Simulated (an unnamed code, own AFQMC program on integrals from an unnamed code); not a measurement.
# The boron atom (doublet): quantum Monte Carlo beside coupled cluster, cc-pVDZ, part 2 of 2

unnamed code, Gaussian basis, and an in-house AFQMC program on its integrals; all values are calculated; cc-pVDZ, frozen cores.

## (11) Full CI (quartet)

File in.yaml:

```yaml
crystal:
  periodic: [false, false, false]
  atoms:
    - {symbol: B, position_ang: [0.000000, 0.000000, 0.000000]}
basis:
  gaussian: {orbitals: cc-pVDZ}
magnetization: {spin_polarized: false, initial_magnetization: 3}
correlation: {method: fci, electrons: outside_noble_gas}
```

Launch:

```bash
> dft run in.yaml --threads 1 --pin off --events-out ev --progress --plain --max-ram 15360MiB --backend cuda --devices 0, --max-vram 18GiB
```

The program printed:

```text
Functional definition: HF
  name "HF"
  cite "Fock, Z. Phys. 61, 126 (1930) doi:10.1007/BF01340294"
  parent pbe
  exchange = exact_x
  correlation = 0
92 factors; integrals over basis functions are off by at most 2.1e-8 eV
mean field evaluation 1: about -663.9386 eV, gradient 9.2e0 eV
mean field evaluation 2: about -663.9386 eV, gradient 9.2e0 eV
mean field evaluation 4: about -665.2701 eV, gradient 1.9e-1 eV
mean field evaluation 8: about -665.2733 eV, gradient 2.5e-2 eV
mean field evaluation 16: about -665.2753 eV, gradient 5.8e-1 eV
mean field evaluation 32: about -665.2733 eV, gradient 1.7e-2 eV
mean field -665.27330491 eV, -24.4483430169 hartree, gradient 1.4e-6 eV, S^2 3.750000; 3 other end points of the search recorded, 0 dependent functions left out
1 core orbitals not correlated: weight in the atoms' cores, before any rotation towards them, 1.000 or more for the frozen orbitals, at most 0.000 for the correlated occupied ones
reference -665.27330491 eV, -24.4483430169 hartree; 3, 0 occupied and 10, 13 virtual orbitals, 92 factors
state -665.60996298 eV, -24.4607149730 hartree
Total energy: -665.60996298 eV, -24.4607149730 hartree
```

Wall time 2.1 s (1 × NVIDIA H100 80GB HBM3 with 1 thread of AMD EPYC 7R13 (Zen 3), shared host).

From the report: 37 determinants, symmetry B2g.

## (12) Phaseless AFQMC, CISD trial on UHF

It reads the integrals that the CCSD(T) run on this determinant wrote.

Launch:

```bash
> afqmc ham --method phaseless --trial cisd --walkers 4000 --populations 20 --least-time 60 --time-step 0.005 --steps-per-block 50 --equilibration-blocks 28 --max-blocks 4000 --target-error 7e-05 --factor-cut 1e-05 --start spin_pure --seed 4043 --release-times 0.24,0.5,1,1.5 --release-step 0.02 --release-every 3 --taylor-order 6
```

The program printed:

```text
orbitals 13  electrons 2 1  factors 66 of 71
reference energy -24.52996142 Eh
CCSD correlation -0.05864233 Eh in 10 cycles, weight of the determinant in the CISD state 0.9340
energy of the start -24.588596 Eh
 block  time / (1/Eh)  mean weight  energy / Eh
     1     0.250  0.9999  -24.588645
     2     0.500  1.0000  -24.588768
     3     0.750  1.0000  -24.588924
     4     1.000  1.0000  -24.589046
     5     1.250  1.0000  -24.589143
     6     1.500  1.0000  -24.589275
     7     1.750  1.0000  -24.589313
     8     2.000  1.0000  -24.589352
     9     2.250  1.0000  -24.589412
    10     2.500  0.9999  -24.589421
    11     2.750  1.0000  -24.589489
    12     3.000  1.0000  -24.589496
    13     3.250  1.0000  -24.589537
    14     3.500  1.0000  -24.589556
    15     3.750  1.0002  -24.589580
    16     4.000  1.0000  -24.589631
    17     4.250  1.0001  -24.589665
    18     4.500  0.9999  -24.589626
    19     4.750  0.9999  -24.589666
    20     5.000  0.9998  -24.589639
    21     5.250  0.9999  -24.589636
    22     5.500  1.0000  -24.589665
    23     5.750  1.0001  -24.589753
    24     6.000  1.0000  -24.589808
    25     6.250  0.9998  -24.589773
    26     6.500  1.0000  -24.589670
    27     6.750  1.0001  -24.589698
    28     7.000  1.0000  -24.589805
    29     7.250  1.0000  -24.589817
    30     7.500  1.0000  -24.589698
    31     7.750  0.9998  -24.589724
    32     8.000  0.9999  -24.589616
    33     8.250  1.0001  -24.589676
    34     8.500  1.0001  -24.589634
    35     8.750  1.0000  -24.589540
    36     9.000  1.0000  -24.589582
    37     9.250  0.9999  -24.589618
    38     9.500  1.0001  -24.589737
    39     9.750  1.0001  -24.589730
    40    10.000  0.9998  -24.589652
    41    10.250  0.9999  -24.589586
    42    10.500  1.0001  -24.589552
    43    10.750  1.0000  -24.589617
    44    11.000  1.0001  -24.589657
    45    11.250  1.0001  -24.589711
    46    11.500  1.0001  -24.589593
    47    11.750  0.9999  -24.589751
    48    12.000  1.0000  -24.589735
    49    12.250  1.0001  -24.589696
    50    12.500  1.0000  -24.589701
    51    12.750  1.0001  -24.589721
    52    13.000  0.9998  -24.589714
    53    13.250  1.0001  -24.589634
    54    13.500  0.9998  -24.589635
    55    13.750  1.0001  -24.589780
    56    14.000  0.9999  -24.589735
    57    14.250  1.0001  -24.589679
    58    14.500  1.0000  -24.589653
    59    14.750  0.9999  -24.589640
    60    15.000  1.0000  -24.589662
    61    15.250  1.0000  -24.589676
    62    15.500  1.0000  -24.589648
    63    15.750  0.9997  -24.589604
    64    16.000  1.0000  -24.589673
    65    16.250  1.0000  -24.589730
    66    16.500  0.9999  -24.589648
    67    16.750  1.0000  -24.589693
    68    17.000  0.9998  -24.589773
    69    17.250  1.0001  -24.589533
    70    17.500  0.9999  -24.589583
    71    17.750  1.0000  -24.589480
    72    18.000  1.0001  -24.589517
    73    18.250  0.9999  -24.589648
    74    18.500  1.0001  -24.589658
    75    18.750  0.9997  -24.589586
    76    19.000  1.0000  -24.589672
    77    19.250  1.0000  -24.589644
    78    19.500  1.0000  -24.589649
error from the spread of 20 populations
released: time / (1/Eh)  energy / Eh  error  mean overlap
  0.24  -24.589693  0.000020  0.9988
  0.50  -24.589689  0.000023  0.9991
  1.00  -24.589725  0.000020  0.9994
  1.50  -24.589723  0.000013  1.0026
energy -24.589658 +/- 0.000018 Eh
```

Energy -669.1187 ± 0.0005 eV. Caveats: constraint bias not in the error.

## (13) Phaseless AFQMC, single-determinant trial on UHF

It reads the integrals that the CCSD(T) run on this determinant wrote.

Launch:

```bash
> afqmc ham --method phaseless --trial hf --walkers 4000 --populations 20 --least-time 40 --time-step 0.005 --steps-per-block 20 --equilibration-blocks 112 --max-blocks 4000 --target-error 0.00033 --factor-cut 1e-05 --start spin_pure --seed 3809 --taylor-order 6
```

The program printed:

```text
orbitals 13  electrons 2 1  factors 66 of 71
reference energy -24.52996142 Eh
CCSD correlation -0.05864233 Eh in 10 cycles, weight of the determinant in the CISD state 0.9340
energy of the start -24.530043 Eh
 block  time / (1/Eh)  mean weight  energy / Eh
     1     0.100  1.0001  -24.536014
     2     0.200  1.0001  -24.541250
     3     0.300  1.0003  -24.545980
     4     0.400  1.0003  -24.549744
     5     0.500  1.0002  -24.553378
     6     0.600  1.0002  -24.556594
     7     0.700  1.0001  -24.559948
     8     0.800  1.0003  -24.562387
     9     0.900  1.0002  -24.564894
    10     1.000  1.0001  -24.567047
    17     1.700  1.0000  -24.576923
    25     2.500  1.0001  -24.583595
    33     3.300  1.0001  -24.587675
    41     4.100  1.0001  -24.588628
    49     4.900  1.0002  -24.588182
    57     5.700  1.0001  -24.586800
    65     6.500  1.0000  -24.589740
    73     7.300  0.9999  -24.590111
    81     8.100  1.0000  -24.587561
    89     8.900  0.9998  -24.586667
    97     9.700  1.0001  -24.585972
   105    10.500  0.9998  -24.588253
   113    11.300  0.9998  -24.590393
   121    12.100  1.0000  -24.588082
   129    12.900  1.0000  -24.585130
   137    13.700  1.0001  -24.585355
   145    14.500  1.0001  -24.584401
   153    15.300  1.0000  -24.584669
   161    16.100  1.0001  -24.584990
   169    16.900  1.0000  -24.585486
   177    17.700  1.0001  -24.587073
   185    18.500  1.0000  -24.585613
   193    19.300  1.0001  -24.586620
   201    20.100  1.0003  -24.583692
   209    20.900  1.0002  -24.586487
   217    21.700  0.9997  -24.584909
   225    22.500  0.9998  -24.584789
   233    23.300  1.0003  -24.585173
   241    24.100  1.0003  -24.584083
   249    24.900  1.0001  -24.586085
   257    25.700  1.0002  -24.585676
   265    26.500  0.9998  -24.586104
   273    27.300  0.9999  -24.587259
   281    28.100  1.0000  -24.583534
   289    28.900  1.0003  -24.586725
   297    29.700  0.9998  -24.583309
   305    30.500  1.0002  -24.585729
   313    31.300  1.0001  -24.584651
   321    32.100  0.9999  -24.585315
   329    32.900  1.0001  -24.585534
error from the spread of 20 populations
energy -24.585575 +/- 0.000416 Eh
```

Hardware: 1 × NVIDIA H100 80GB HBM3 with 2 threads of AMD EPYC 7R13 (Zen 3), shared host.

Energy -669.0076 ± 0.0113 eV. Caveats: constraint bias not in the error.

## (14) Free-projection AFQMC, CISD trial on UHF

It reads the integrals that the CCSD(T) run on this determinant wrote.

Launch:

```bash
> afqmc ham --method free --trial cisd --walkers 4000 --time-step 0.03 --max-blocks 4000 --target-error 0.00013 --factor-cut 1e-05 --seed 7286 --times 0,0.3,0.6,1.2,1.8,2.4,3.6,4.8,6 --taylor-order 8
```

The program printed:

```text
orbitals 13  electrons 2 1  factors 66 of 71
reference energy -24.52996142 Eh
CCSD correlation -0.05864233 Eh in 10 cycles, weight of the determinant in the CISD state 0.9340
repeat  energy at the last time / Eh  error
    10  -24.589766  0.000012
    20  -24.589760  0.000009
    30  -24.589759  0.000007
time / (1/Eh)  energy / Eh  error  mean overlap
  0.00  -24.588604  0.000000  1.0708
  0.30  -24.589105  0.000003  1.0712
  0.60  -24.589386  0.000004  1.0711
  1.20  -24.589636  0.000006  1.0702
  1.80  -24.589719  0.000004  1.0696
  2.40  -24.589748  0.000004  1.0700
  3.60  -24.589773  0.000007  1.0711
  4.80  -24.589771  0.000006  1.0728
  6.00  -24.589759  0.000007  1.0764
energy -24.589759 +/- 0.000007 Eh
```

Energy -669.1214 ± 0.0002 eV. Caveats: remainder of the start not in the error.

## (15) All levels side by side

The full CI on restricted orbitals is not used as the yardstick for these unrestricted rows.

On the UHF determinant, counted from CCSD(T) (a yardstick, not exact):

| level | energy (eV) | from CCSD(T) (meV) | statistical error (meV) |
| --- | --- | --- | --- |
| HF | -667.4943 | +1617.6 |  |
| MP2 | -668.4878 | +624.1 |  |
| CCSD | -669.0900 | +21.9 |  |
| CCSD(T) | -669.1119 | 0.0 |  |
| Phaseless AFQMC, CISD trial, step 0.005, 4000 walkers | -669.1187 | -6.8 | 0.5 |
| Phaseless AFQMC, single-determinant trial, step 0.005, 4000 walkers | -669.0076 | +104.3 | 11.3 |
| Free-projection AFQMC, CISD trial, step 0.03, 4000 walkers | -669.1214 | -9.6 | 0.2 |

The functionals' totals stand on their own zeros and serve differences with other points: PBE -669.596 eV; r2SCAN -670.330 eV; PBE0 -669.833 eV; B3LYP -671.057 eV; wB97M-V -670.659 eV; B2PLYP -670.234 eV.

## (16) Results

This closing draws on all 2 parts.

```
                                                     quantity              value
              Phaseless AFQMC, CISD trial on UHF from CCSD(T)     -6.8 ± 0.5 meV
Phaseless AFQMC, single-determinant trial on UHF from CCSD(T)  +104.3 ± 11.3 meV
        Free-projection AFQMC, CISD trial on UHF from CCSD(T)     -9.6 ± 0.2 meV
```

In words: On UHF the phaseless walk with the CISD trial lies -6.8 meV from CCSD(T), 14 times its error bar. A single-determinant trial moves the result by +111.1 meV. Free projection has no constraint; at the last time it gives -9.6 ± 0.2 meV, and from a start that isn't spin pure other spins can mix in. Error bars are statistical and leave out the constraint, the time step and what remains of the start.
